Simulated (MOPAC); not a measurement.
# MNDOD run of C6F6 (hexafluorobenzene)

Wanted: a geometry optimisation of C6F6 (hexafluorobenzene). 

Program for the calculation: MOPAC 23.2.5.

6 further runs of the same task are left out: 6 set aside as unsound or not needed.

**Experimental background.**

CRC Handbook of Chemistry and Physics quotes, for the gas at 298.15 K: heat of formation -228.3 kcal/mol.

The results are compared with them further down.

## (1) The system as given

C6F6 has 12 atoms, charge 0, and is taken as a singlet. As SMILES, `Fc1c(F)c(F)c(F)c(F)c1F`. All atoms were displaced at random from a relaxed shape. The run starts from this shape.

Bond lengths: F1–C2 1.339 Å, C2–C3 1.375 Å, C3–F4 1.338 Å, C3–C5 1.401 Å, C5–F6 1.317 Å, C5–C7 1.392 Å, C7–F8 1.339 Å, C7–C9 1.388 Å, C9–F10 1.332 Å, C2–C11 1.406 Å, C9–C11 1.379 Å, C11–F12 1.327 Å. Some angles: F1–C2–C3 119.7°, F1–C2–C11 119.4°, C3–C2–C11 120.9°, C2–C3–F4 120.2°, C2–C3–C5 120.1°, F4–C3–C5 119.8°, C3–C5–F6 120.7°, C3–C5–C7 119.1°, F6–C5–C7 120.1°, C5–C7–F8 120.3°.

## (2) A structure relaxation at MNDOD

c6f6.mop reads:

```
PRECISE BONDS GNORM=0.01 CYCLES=300 DISP EF MNDOD AUX(PRECISION=9) THREADS=1
C6F6

F      1.830940    -1.695025    -1.079522
C      0.923223    -0.864110    -0.550616
C     -0.027750    -0.288275    -1.359757
F     -0.035735    -0.542452    -2.673409
C     -0.975832     0.587262    -0.815032
F     -1.865215     1.179351    -1.585784
C     -0.925979     0.877487     0.545317
F     -1.807471     1.726925     1.088362
C      0.028618     0.278349     1.355523
F      0.060397     0.532003     2.663179
C      0.958396    -0.592635     0.828346
F      1.864804    -1.182071     1.597011
```

The run is started by

```console
$ mopac c6f6.mop
```

c6f6.out:

```text
MOPAC v23.2.5
MNDOD CALCULATION RESULTS
[...]
 *  GNORM      - EXIT WHEN GRADIENT NORM DROPS BELOW 0.010
[...]
           Empirical Formula: C6 F6  =    12 atoms
      MOLECULAR POINT GROUP   :   D3d
[...]
 CYCLE:     1 TIME:   0.008 TIME LEFT:  2.00D  GRAD.:   215.184 HEAT: -233.1928
[...]
 CYCLE:    39 TIME:   0.000 TIME LEFT:  2.00D  GRAD.:     0.004 HEAT: -243.4357
[...]
     SCF FIELD WAS ACHIEVED
[...]
                              SUM =       -243.43574 KCAL/MOL = FINAL HEAT OF FORMATION
          TOTAL ENERGY            =      -3643.03936 EV
          ELECTRONIC ENERGY       =     -13100.26990 EV
          CORE-CORE REPULSION     =       9457.23055 EV
          COSMO AREA              =        163.63 SQUARE ANGSTROMS
          COSMO VOLUME            =        160.64 CUBIC ANGSTROMS
          GRADIENT NORM           =          0.00449          =       0.00130 PER ATOM
          IONIZATION POTENTIAL    =         10.774035 EV
          HOMO LUMO ENERGIES (EV) =        -10.774 -2.110
          NO. OF FILLED LEVELS    =         33
          MOLECULAR WEIGHT        =        186.0564         POINT GROUP:  D6h
[...]
                             CARTESIAN COORDINATES
   1    F        1.843249574    -1.730387564    -1.088221591
   2    C        0.961840502    -0.900832928    -0.566434516
   3    C       -0.023473830    -0.281694120    -1.404153966
   4    F       -0.047813394    -0.542127538    -2.696008001
   5    C       -0.982303021     0.620749143    -0.836529727
   6    F       -1.888041685     1.189901395    -1.606600392
   7    C       -0.955830059     0.904037182     0.568817730
   8    F       -1.837213397     1.733622381     1.090599231
   9    C        0.029459100     0.284865967     1.406543526
  10    F        0.053777281     0.545238324     2.698410084
  11    C        0.988313663    -0.617544140     0.838911313
  12    F        1.894079620    -1.186662312     1.608975454
[...]
              NET ATOMIC CHARGES AND DIPOLE CONTRIBUTIONS
  ATOM NO.   TYPE          CHARGE      No. of ELECS.   s-Pop       p-Pop
    1          F          -0.134795        7.1348     1.87653     5.25826
    2          C           0.134794        3.8652     1.16495     2.70026
    3          C           0.134795        3.8652     1.16495     2.70026
    4          F          -0.134795        7.1348     1.87653     5.25826
    5          C           0.134795        3.8652     1.16495     2.70026
    6          F          -0.134795        7.1348     1.87653     5.25826
    7          C           0.134795        3.8652     1.16495     2.70026
    8          F          -0.134795        7.1348     1.87653     5.25826
    9          C           0.134795        3.8652     1.16495     2.70026
   10          F          -0.134795        7.1348     1.87653     5.25826
   11          C           0.134794        3.8652     1.16495     2.70026
   12          F          -0.134795        7.1348     1.87653     5.25826
 DIPOLE           X         Y         Z       TOTAL
 POINT-CHG.    -0.000     0.000    -0.000     0.000
 HYBRID        -0.000    -0.000     0.000     0.000
 SUM           -0.000     0.000    -0.000     0.000
[...]
 * JOB ENDED NORMALLY *
[...]
```

Wall time 0.24 s (1 thread of Arm Neoverse V1, shared host).

Step by step:

```tsv
step	energy from the first frame kept (eV)	largest force (eV/Å)
0	0.0000	4.3159
2	-0.3647	1.7606
4	-0.4308	0.7535
6	-0.4396	0.4473
8	-0.4431	0.1529
10	-0.4436	0.0435
12	-0.4437	0.1027
14	-0.4439	0.0606
16	-0.4439	0.0666
18	-0.4440	0.0206
20	-0.4441	0.0191
22	-0.4441	0.0071
24	-0.4441	0.0113
26	-0.4441	0.0061
28	-0.4442	0.0062
30	-0.4442	0.0015
32	-0.4442	0.0006
34	-0.4442	0.0005
36	-0.4442	0.0004
38	-0.4442	0.0001
```

After the run. Bond lengths: F1–C2 1.318 Å, C2–C3 1.434 Å, C3–F4 1.318 Å, C3–C5 1.434 Å, C5–F6 1.318 Å, C5–C7 1.434 Å, C7–F8 1.318 Å, C7–C9 1.434 Å, C9–F10 1.318 Å, C2–C11 1.434 Å, C9–C11 1.434 Å, C11–F12 1.318 Å. Some angles: F1–C2–C3 120.0°, F1–C2–C11 120.0°, C3–C2–C11 120.0°, C2–C3–F4 120.0°, C2–C3–C5 120.0°, F4–C3–C5 120.0°, C3–C5–F6 120.0°, C3–C5–C7 120.0°, F6–C5–C7 120.0°, C5–C7–F8 120.0°.

## (3) Summary of results

Level: MNDOD.

| quantity | value |
| --- | --- |
| total energy at the end | -133.87923 Eh |
| dipole moment | 0.00 D |
| HOMO energy | -10.77 eV |
| LUMO energy | -2.11 eV |
| HOMO–LUMO gap | 8.66 eV |
| heat of formation | -243.4 kcal/mol |

In words: At the final geometry: Bond lengths: F1–C2 1.318 Å, C2–C3 1.434 Å, C3–F4 1.318 Å, C3–C5 1.434 Å, C5–F6 1.318 Å, C5–C7 1.434 Å, C7–F8 1.318 Å, C7–C9 1.434 Å, C9–F10 1.318 Å, C2–C11 1.434 Å, C9–C11 1.434 Å, C11–F12 1.318 Å. Some angles: F1–C2–C3 120.0°, F1–C2–C11 120.0°, C3–C2–C11 120.0°, C2–C3–F4 120.0°, C2–C3–C5 120.0°, F4–C3–C5 120.0°, C3–C5–F6 120.0°, C3–C5–C7 120.0°, F6–C5–C7 120.0°, C5–C7–F8 120.0°. The optimisation took 38 steps and changed the energy by -0.444 eV. The measured heat of formation at 298 K is -228.3 kcal/mol (CRC Handbook of Chemistry and Physics); the method is off by -15.1 kcal/mol.
